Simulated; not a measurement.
# GdNi (Cmcm): the volume at zero pressure, part 3 of 4

Where does the pressure of GdNi (Cmcm) vanish?

DFT r²SCAN, scalar-relativistic, plane waves, PAW. Earlier steps stand in the parts before.

**4. Next volume, run 3**

input.yaml

```yaml
crystal:
  lattice:
    - [1.8905167479, -5.2205121577, 0.0]
    - [1.8905167479, 5.2205121577, 0.0]
    - [0.0, 0.0, 4.1630801654]
  atoms:
    - { symbol: Gd, position: [0.8613022854, 0.1386977146, 0.25], spin: 7.88 }
    - { symbol: Gd, position: [0.1386977146, 0.8613022854, 0.75], spin: 7.88 }
    - { symbol: Ni, position: [0.5682349164, 0.4317650836, 0.25], spin: -0.19 }
    - { symbol: Ni, position: [0.4317650836, 0.5682349164, 0.75], spin: -0.19 }
basis:
  ecutwfc: 500
  ecutrho_ratio: 4
kpoints:
  mp_grid: { grid: [12, 12, 10] }
hamiltonian:
  xc: r2scan
scf:
  occupations: { method: gaussian, width: 0.05 }
output:
  forces: true
  stress: true
  eigenvalues: true
  populations: true
magnetization:
  spin_polarized: true
relax:
  f_tol: 0.01
  max_steps: 40
  cell: { stress_tol: 0.1, fix: [volume] }
```

Run with:

```console
dft run input.yaml --threads 4 --pin off --max-ram 10240MiB --backend cpu --events-out ev --progress --plain --runs-dir out
```

Log:

```text
Warning: where an SCF of this run starts from atoms to list the orders of its open shells, Gd (sites 0, 1, from 0) starts with 6.64 μB on its 4f shell and 0.64 μB on its 5d shell, in the place of the 7.88 μB that the deck gives it: its open shells can hold no more by Hund's first rule. To start from spheres of the given moment, type scf.initial_density.shell_occupations: []
Warning: RAYON_NUM_THREADS=4 ignored (pool sized by the plan → 4); use --threads N
Gd: projections on atomic orbitals take those of the free atom [Kr 4d10] 4f7 5s2 5p6 5d1 6s2, of charge +0.00 (hamiltonian.pseudopotentials.projection_atoms); the dataset's partial waves leave at most 2.5e-4 of an orbital's norm unspanned inside its sphere
Engine: dft, x86_64-unknown-linux-gnu
Pseudopotentials: kind: paw
Pseudopotential: Gd, paw, valence charge 18, recommended cutoff 500 eV (meta_gga), Gd.paw
Pseudopotential: Ni, paw, valence charge 18, recommended cutoff 500 eV (meta_gga), Ni.paw
Functional definition: r2SCAN
  parameter k0 = 0.174
  parameter k1 = 0.065
  parameter a1 = 4.9479
  exchange = r2scan_x(k0 = k0, k1 = k1, a1 = a1)
  correlation = r2scan_c
Crystal: 4 atoms, lattice volume = 82.175 Å³
Basis set: ecut = 500 eV, 2071 PW (Γ), exchange–correlation on 180×180×128 points (64 copies of the dense FFT grid, shifted against one another)
Bands: 53, of which v1, the nominal top of the filled ones, is band 36 counted from 1 (35 counted from 0)
Symmetry: 8 space group operations
Space group: Cmcm (ITA 63), of the structure as read, at distance tolerance 4.3e-5 Å
Magnetic group: BNS 63.457 (UNI 555), of the structure as read, at distance tolerance 4.3e-5 Å
k-points: 258 of 1440
Non-local potential: Gd, projectors of the file, l = 0: 3, l = 1: 2, l = 2: 2, l = 3: 3
Non-local potential: Ni, projectors of the file, l = 0: 3, l = 1: 2, l = 2: 3, l = 3: 1
PAW form: soft (Blöchl's): semilocal exchange-correlation on the pseudo side does not see the compensation charge
PAW frozen core: Gd, regenerated for the run's functional (the file was generated under x = pbe(κ = 0.804, μ = 0.2195149727645171), c = pbe(β = 0.06672455060314922))
PAW frozen core: Ni, regenerated for the run's functional (the file was generated under x = pbe(κ = 0.804, μ = 0.2195149727645171), c = pbe(β = 0.06672455060314922))
PAW one-centre angular grid: Gd, 2702 points (default); XC on 224 Gauss nodes
PAW one-centre angular grid: Ni, 590 points (default); XC on 160 Gauss nodes
Initial density: superposition of atomic densities (chi_scale 0.1, normalization cell)
Starting moments: Σ|m| = 16.14 μB on 4 of 4 sites
Initial wavefunctions: pseudopotential atomic-orbital guess
Functional: x = r2scan, c = r2scan; τ floored in thin density (d = 2e-4 eV/Å³)
SCF iter   1: F=—  HF=-30379.384366 eV  |F-HF|=—  |Δ(HF+E_count)|=         —  Δρ=5.10e-2 (↑2.65e-2 ↓5.10e-2)  dr2=5.16e0  dr2_τ=4.08e-2  dr2_m=5.47e-1  M=14.406 μB ∫|m|=14.977 μB  β_m=1.00  ethr=3.10e-3  ⟨swp⟩=5.8  Hψ=96574  notcnv=0  defer=11
Mixer restart at iter 1: flushing history
preconditioner: auto → Kerker (q_TF=auto, 2.669 Å⁻¹)  [metal: Δε(μ)=0.006 eV  Ē_g=10.008 eV  σ=0.050 eV  W_gap=0.07  n_scr=26 (ndim 8)  ℏωp=29.5 eV  f_vac=0.000  D(μ)=3.23/eV (n_scr^D=26)]
spin=Collinear: Kerker preconditioning applied to the charge; magnetization (m = ρ↑ − ρ↓) channel mixes plain (no charge-response kernel on spin).
SCF iter   2: F=—  HF=-30381.855755 eV  |F-HF|=—  |Δ(HF+E_count)|=    2.47e0  Δρ=2.85e-2 (↑2.26e-2 ↓2.85e-2)  dr2=4.04e0  dr2_τ=6.41e-3  dr2_m=3.27e-2  M=14.504 μB ∫|m|=15.047 μB  β_m=1.00  ethr=3.10e-3  ⟨swp⟩=3.1  Hψ=53133  notcnv=0  defer=2262  κ⁻¹=1.0e0(r=1)
SCF iter   3: F=—  HF=-30384.307764 eV  |F-HF|=—  |Δ(HF+E_count)|=    2.45e0  Δρ=1.65e-2 (↑1.65e-2 ↓1.43e-2)  dr2=2.09e0  dr2_τ=6.24e-3  dr2_m=1.01e-2  M=14.722 μB ∫|m|=15.223 μB  β_m=1.00  ethr=3.10e-3  ⟨swp⟩=3.3  Hψ=53472  notcnv=0  defer=2238  κ⁻¹=1.5e-1(r=2)
SCF iter   4: F=—  HF=-30382.777090 eV  |F-HF|=—  |Δ(HF+E_count)|=    1.53e0  Δρ=1.36e-2 (↑1.28e-2 ↓1.36e-2)  dr2=2.20e-1  dr2_τ=2.23e-3  dr2_m=1.54e-2  M=14.996 μB ∫|m|=15.506 μB  β_m=1.00  ethr=2.90e-3  ⟨swp⟩=3.1  Hψ=58711  notcnv=0  defer=2239  κ⁻¹=1.2e-2(r=3)
SCF iter   5: F=—  HF=-30383.864138 eV  |F-HF|=—  |Δ(HF+E_count)|=         —  Δρ=8.13e-3 (↑8.13e-3 ↓6.22e-3)  dr2=7.70e-2  dr2_τ=7.80e-4  dr2_m=5.54e-3  M=14.943 μB ∫|m|=15.538 μB  β_m=1.00  ethr=3.06e-4  ⟨swp⟩=3.1  Hψ=62669  notcnv=0  defer=2164
Mixer restart at iter 5: flushing history
SCF iter   6: F=—  HF=-30384.021677 eV  |F-HF|=—  |Δ(HF+E_count)|=   1.58e-1  Δρ=8.08e-3 (↑8.08e-3 ↓6.47e-3)  dr2=8.40e-2  dr2_τ=6.09e-4  dr2_m=6.87e-4  M=14.943 μB ∫|m|=15.578 μB  β_m=1.00  ethr=1.07e-4  ⟨swp⟩=2.5  Hψ=49345  notcnv=0  defer=2177  κ⁻¹=1.0e0(r=1)
SCF iter   7: F=—  HF=-30384.078945 eV  |F-HF|=—  |Δ(HF+E_count)|=   5.73e-2  Δρ=7.26e-3 (↑7.26e-3 ↓5.87e-3)  dr2=7.17e-2  dr2_τ=4.85e-4  dr2_m=4.71e-4  M=14.942 μB ∫|m|=15.590 μB  β_m=1.00  ethr=1.07e-4  ⟨swp⟩=2.0  Hψ=33815  notcnv=0  defer=2177  κ⁻¹=3.5e-2(r=2)
SCF iter   8: F=—  HF=-30384.290874 eV  |F-HF|=—  |Δ(HF+E_count)|=   2.12e-1  Δρ=4.35e-3 (↑4.35e-3 ↓3.28e-3)  dr2=4.37e-2  dr2_τ=1.17e-4  dr2_m=2.34e-4  M=14.928 μB ∫|m|=15.657 μB  β_m=1.00  ethr=9.96e-5  ⟨swp⟩=2.6  Hψ=47231  notcnv=0  defer=2177  κ⁻¹=1.8e-3(r=3)
SCF iter   9: F=—  HF=-30384.298006 eV  |F-HF|=—  |Δ(HF+E_count)|=   7.13e-3  Δρ=3.55e-3 (↑3.55e-3 ↓2.62e-3)  dr2=2.98e-2  dr2_τ=9.68e-5  dr2_m=1.87e-4  M=14.925 μB ∫|m|=15.659 μB  β_m=1.00  ethr=6.07e-5  ⟨swp⟩=1.0  Hψ=29141  notcnv=0  defer=2166  κ⁻¹=9.9e-4(r=4)
SCF iter  10: F=—  HF=-30384.315518 eV  |F-HF|=—  |Δ(HF+E_count)|=   1.75e-2  Δρ=3.51e-4 (↑3.51e-4 ↓3.35e-4)  dr2=3.03e-4  dr2_τ=4.61e-6  dr2_m=5.93e-6  M=14.909 μB ∫|m|=15.663 μB  β_m=1.00  ethr=4.14e-5  ⟨swp⟩=2.0  Hψ=41797  notcnv=0  defer=2167  κ⁻¹=1.5e-4(r=5)
SCF iter  11: F=—  HF=-30384.316760 eV  |F-HF|=—  |Δ(HF+E_count)|=   1.24e-3  Δρ=7.69e-4 (↑7.69e-4 ↓6.50e-4)  dr2=1.22e-3  dr2_τ=2.98e-6  dr2_m=3.50e-6  M=14.905 μB ∫|m|=15.664 μB  β_m=1.00  ethr=4.21e-7  ⟨swp⟩=2.1  Hψ=48562  notcnv=0  defer=2162  κ⁻¹=1.5e-4(r=6)
SCF iter  12: F=—  HF=-30384.316568 eV  |F-HF|=—  |Δ(HF+E_count)|=   1.92e-4  Δρ=3.57e-4 (↑3.57e-4 ↓3.52e-4)  dr2=3.51e-4  dr2_τ=1.13e-6  dr2_m=3.63e-7  M=14.905 μB ∫|m|=15.664 μB  β_m=1.00  ethr=4.21e-7  ⟨swp⟩=2.3  Hψ=38472  notcnv=0  defer=2162  κ⁻¹=6.4e-5(r=7)
SCF iter  13: F=—  HF=-30384.316584 eV  |F-HF|=—  |Δ(HF+E_count)|=   1.62e-5  Δρ=4.20e-4 (↑4.20e-4 ↓3.21e-4)  dr2=3.14e-4  dr2_τ=5.98e-7  dr2_m=2.13e-6  M=14.906 μB ∫|m|=15.668 μB  β_m=1.00  ethr=4.21e-7  ⟨swp⟩=2.0  Hψ=35451  notcnv=0  defer=2162  κ⁻¹=1.7e-5(r=8)
SCF iter  14: F=—  HF=-30384.316563 eV  |F-HF|=—  |Δ(HF+E_count)|=   2.11e-5  Δρ=2.27e-4 (↑2.27e-4 ↓1.81e-4)  dr2=9.50e-5  dr2_τ=1.88e-7  dr2_m=4.29e-7  M=14.906 μB ∫|m|=15.668 μB  β_m=1.00  ethr=4.21e-7  ⟨swp⟩=1.0  Hψ=27348  notcnv=0  defer=2162  κ⁻¹=9.1e-6(r=8)
SCF iter  15: F=—  HF=-30384.316560 eV  |F-HF|=—  |Δ(HF+E_count)|=   3.62e-6  Δρ=2.83e-5 (↑2.83e-5 ↓2.28e-5)  dr2=1.55e-6  dr2_τ=3.05e-8  dr2_m=2.40e-8  M=14.906 μB ∫|m|=15.670 μB  β_m=1.00  ethr=1.32e-7  ⟨swp⟩=2.0  Hψ=34161  notcnv=0  defer=2162  κ⁻¹=1.2e-6(r=8)
SCF iter  16: F=—  HF=-30384.316558 eV  |F-HF|=—  |Δ(HF+E_count)|=   1.23e-6  Δρ=1.70e-5 (↑1.70e-5 ↓1.53e-5)  dr2=6.28e-7  dr2_τ=5.90e-9  dr2_m=6.13e-9  M=14.906 μB ∫|m|=15.670 μB  β_m=1.00  ethr=2.16e-9  ⟨swp⟩=2.1  Hψ=45410  notcnv=0  defer=2162  κ⁻¹=2.9e-6(r=8)
SCF iter  17: F=—  HF=-30384.316561 eV  |F-HF|=—  |Δ(HF+E_count)|=   2.46e-6  Δρ=5.35e-5 (↑5.35e-5 ↓4.15e-5)  dr2=5.54e-6  dr2_τ=5.10e-9  dr2_m=3.10e-8  M=14.906 μB ∫|m|=15.670 μB  β_m=1.00  ethr=8.72e-10  ⟨swp⟩=2.0  Hψ=45997  notcnv=0  defer=2162  κ⁻¹=1.1e-6(r=8)
SCF iter  18: F=—  HF=-30384.316562 eV  |F-HF|=—  |Δ(HF+E_count)|=   1.34e-6  Δρ=1.06e-5 (↑1.06e-5 ↓8.59e-6)  dr2=2.14e-7  dr2_τ=4.12e-10  dr2_m=1.48e-9  M=14.906 μB ∫|m|=15.670 μB  β_m=1.00  ethr=8.72e-10  ⟨swp⟩=2.0  Hψ=41875  notcnv=0  defer=2162  κ⁻¹=2.1e-6(r=8)
SCF iter  19: F=—  HF=-30384.316562 eV  |F-HF|=—  |Δ(HF+E_count)|=   2.38e-7  Δρ=1.34e-5 (↑1.34e-5 ↓9.07e-6)  dr2=3.08e-7  dr2_τ=3.10e-10  dr2_m=3.95e-9  M=14.906 μB ∫|m|=15.670 μB  β_m=1.00  ethr=2.98e-10  ⟨swp⟩=2.1  Hψ=40277  notcnv=0  defer=2162  κ⁻¹=1.2e-6(r=8)
SCF iter  20: F=—  HF=-30384.316562 eV  |F-HF|=—  |Δ(HF+E_count)|=   9.08e-8  Δρ=2.41e-6 (↑2.41e-6 ↓9.20e-7)  dr2=7.86e-9  dr2_τ=3.29e-11  dr2_m=6.77e-10  M=14.906 μB ∫|m|=15.670 μB  β_m=1.00  ethr=2.98e-10  ⟨swp⟩=2.0  Hψ=35396  notcnv=0  defer=2162  κ⁻¹=3.9e-7(r=8)
SCF iter  21: F=-30384.316562 eV  HF=-30384.316562 eV  |F-HF|=4.27e-9  |Δ(HF+E_count)|=   2.74e-9  Δρ=1.29e-6 (↑1.09e-6 ↓1.29e-6)  dr2=2.66e-9  dr2_τ=2.54e-11  dr2_m=3.83e-11  M=14.906 μB ∫|m|=15.670 μB  ethr=1.09e-11  ⟨swp⟩=10.5  Hψ=111480  notcnv=0
SCF 1 converged in 21 iterations: F = -30384.316562 eV  dr2 = 2.66e-9
relax step   1: F+E_penalty+E_count = -30384.31656245 eV  Δ(F+E_penalty+E_count) = +0.000e0 eV  max|allowed force component| = 2.584e-2 eV/Å  Δτ_max = 0.0000 Å  P = -0.611 GPa  Ω = 82.175 Å³  fix = [volume]  reactions: volume -0.611 GPa  (21 SCF iters, dr2 threshold 1.00e-7 eV, accepted)
[... 20 lines left out ...]
relax step   2: F+E_penalty+E_count = -30384.31634248 eV  Δ(F+E_penalty+E_count) = +2.200e-4 eV  max|allowed force component| = 4.993e-2 eV/Å  Δτ_max = 0.0086 Å  P = -0.717 GPa  Ω = 82.175 Å³  energy of the carried Pulay correction = +1.728e-15 eV  fix = [volume]  (13 SCF iters, dr2 threshold 4.17e-8 eV, rejected (line search))
[... 23 lines left out ...]
relax step   3: F+E_penalty+E_count = -30384.31667237 eV  Δ(F+E_penalty+E_count) = -1.099e-4 eV  max|allowed force component| = 1.055e-2 eV/Å  Δτ_max = 0.0029 Å  P = -0.657 GPa  Ω = 82.175 Å³  energy of the carried Pulay correction = +5.399e-17 eV  fix = [volume]  reactions: volume -0.657 GPa  (19 SCF iters, accepted)
[... 15 lines left out ...]
relax step   4: F+E_penalty+E_count = -30384.31669887 eV  Δ(F+E_penalty+E_count) = -2.650e-5 eV  max|allowed force component| = 2.075e-3 eV/Å  Δτ_max = 0.0032 Å  P = -0.683 GPa  Ω = 82.175 Å³  energy of the carried Pulay correction = +4.319e-16 eV  fix = [volume]  reactions: volume -0.683 GPa  (11 SCF iters, dr2 threshold 6.95e-9 eV, accepted)
[... 17 lines left out ...]
relax step   5: F+E_penalty+E_count = -30384.31669840 eV  Δ(F+E_penalty+E_count) = +4.628e-7 eV  max|allowed force component| = 2.104e-3 eV/Å  Δτ_max = 0.0000 Å  P = -0.683 GPa  Ω = 82.175 Å³  fix = [volume]  reactions: volume -0.683 GPa  stress off target by 2.36e-2 GPa on what of the cell is left free  SCF on the basis re-selected at this cell (its energy is not comparable with the rows above)  (12 SCF iters)
basis re-selected at this cell: Δ(F+E_penalty+E_count) = +4.628e-7 eV, ΔP = +0.000 GPa vs the last step (what re-selecting the basis moved, of the pressure what is left beyond the Pulay correction that the steps carried, after the strain that the cell walked since its last selection, with what the two solves' SCF thresholds leave and, on support functions, any second-order correction that the steps lacked; it is no measure of the basis error at this ecutwfc). This SCF's stress stands 2.36e-2 GPa from its target on what of the cell is left free (relax.cell.stress_tol is 1.00e-1 GPa) and its largest allowed force component is 2.10e-3 eV/Å (relax.f_tol is 1.00e-2 eV/Å): within both
SCF converged after 12 iterations
Stability not checked: this state was not tested for a lower state beside it, because the mixer in use, unlike msr1, does not test its closes by its own steps (another_mixer; see scf.mixing.algorithm and scf.lower_state_search)
Magnetization: 14.9050 μB (43.4525 up, 28.5475 down)
Absolute magnetization: 15.6709 μB (∫|ρ↑−ρ↓|, with the PAW one-centre terms)
Spin contamination: 0.1529 ħ² per cell (⟨S²⟩ above its minimum at these occupations)
Per-site moments (μB) at R_I (Å): [(7.164801878946191, 1.186315612001095), (7.164801878946194, 1.186315612001095), (-0.17232285150529614, 1.0424712660425648), (-0.1723228515052958, 1.0424712660425648)]
Free energy (F): -30384.316698 eV
Harris-Foulkes:  -30384.316698 eV  (|F-HF|=9.82e-11)
Internal energy: -30384.313735 eV  (E = F + TS)
E sigma→0 (E₀):  -30384.315217 eV
Entropy (-TS):   -0.002963 eV (-0.741 meV/atom)
Fermi energy:    14.731838 eV
--- Per-component energies (eV) ---
  E_band       = -723.942291
  E_kinetic    = 1378.075056
  E_local      = -12598.610083  (includes V_loc(G=0)·N_el)
  E_nonlocal   = 1853.733318
  E_hartree    = 5359.555805
  E_xc         = -609.125164
  E_vxc        = -801.211921  (∫ρ·V_xc dr)
  E_paw        = -16230.471184  (= ΣΔE_a)
  E_vpaw       = -1323.603898  (= ΣTr[D̂ρ^β])
  E_aug_tail   = 0.000463  (compensation charges beyond the density's cutoff)
  E_vtau       = 48.561901  (kinetic-family band-sum trace: ∫τ·v_τ [+ j·A + Jᵃ·Aᵃ] dr)
  E_ewald      = -9537.550459
  E_core_change = 0.078513  (= ΣΔE_core)
  E_smearing   = -0.002963  (= −TS)
  E_closure    = 0.000000  (closes the sum)
  Σ components = -30384.316698   (vs F -30384.316698, Δ=0.00e0)
--- Forces (eV/Å), atoms counted from 1 ---
  atom   1  Gd    -0.00000000    -0.00053289    -0.00000000
  atom   2  Gd     0.00000000     0.00053289     0.00000000
  atom   3  Ni    -0.00000000     0.00210353    -0.00000000
  atom   4  Ni     0.00000000    -0.00210353     0.00000000
  max |Σ_I F_I| component: 4.34e-19 eV/Å
--- Stress (GPa, compression-positive) ---
       -0.699874      -0.000000       0.000000
       -0.000000      -0.689939      -0.000000
        0.000000      -0.000000      -0.659572
  P = ⅓ Tr σ = -0.6831 GPa (-6.831 kbar)
--- Band table (eV; the first three rows and the last of 516) ---
  k-point 0 ↑: bands = ["-91.6912", "-91.6814", "-50.6502", "-50.6251", "-50.6244", "-50.6150", "-50.5976", "-50.5826", "-32.0409", "-31.9773", "-9.0793", "-8.8906", "-8.7013", "-8.6125", "-8.6050", "-8.5784", "7.8064", "9.4835", "9.4980", "9.5102", "9.5113", "9.5129", "9.5241", "9.5388", "9.5417", "9.5516", "9.5662", "9.5732", "9.5764", "9.5810", "9.5921", "11.1238", "11.5960", "11.9871", "12.1978", "12.3507", "12.8635", "13.2893", "13.2941", "13.3705", "13.4615", "13.7380", "15.4336", "15.5532", "15.6767", "16.5907", "16.6722", "17.0275", "17.9247", "18.3516", "19.0070", "19.5449", "20.0464"]
[... 3 lines left out ...]
--- Relaxed structure (4 steps of the walk, 3 accepted, 1 SCFs on fresh bases) ---
  F+E_penalty+E_count = -30384.31669840 eV   max|allowed force component| = 2.104e-3 eV/Å   (the final SCF, on the basis selected at the relaxed cell)
  cell:  # Å, volume = 82.1748 Å³
    - [1.8912701921399968, -5.217798247279405, 1.1547375923646986e-19]
    - [1.8912701921399968, 5.217798247279405, -1.1547375923647e-19]
    - [-1.844204692750323e-34, -9.208416764099955e-20, 4.163586139405924]
  atoms:
    - { symbol: Gd, position: [0.8610365393298269, 0.138963460670173, 0.25] }
    - { symbol: Gd, position: [0.138963460670173, 0.8610365393298269, 0.75] }
    - { symbol: Ni, position: [0.5686492630827904, 0.43135073691720965, 0.25] }
    - { symbol: Ni, position: [0.43135073691720965, 0.5686492630827904, 0.75] }
--- Löwdin populations: 4 sites ---
  site symbol       q [e]    m [muB]
     0     Gd     18.0162     7.5992
     1     Gd     18.0162     7.5992
     2     Ni     17.7952    -0.1952
     3     Ni     17.7952    -0.1952
  spilling = 0.005237 (of n_electrons = 72.000000)
```

Run time: 6.9 min. Hardware: 4 threads of Intel Xeon Platinum 8488C (Sapphire Rapids), shared host; peak memory 2.3 GiB.

Step by step:

```
step  energy from step 1 (meV/atom)  largest force component (eV/Å)  pressure (GPa)  volume (Å³/atom)
   1                            0.0                           0.026           -0.61            20.544
   2                            0.1                           0.050           -0.72            20.544
   3                            0.0                           0.011           -0.66            20.544
   4                            0.0                           0.002           -0.68            20.544
   5                            0.0                           0.002           -0.68            20.544
```

Step 1 is the start. Step 2 was tried and not accepted. Step 5 repeats the geometry before it on a plane-wave basis chosen anew for the final cell, which leaves the energy as it was.

This gives: volume 20.544 Å³/atom, pressure -0.68 GPa, no gap, moments in the atoms' spheres Gd 7.16; Ni -0.17 μB.

(Part 3 of 4 ends here.)
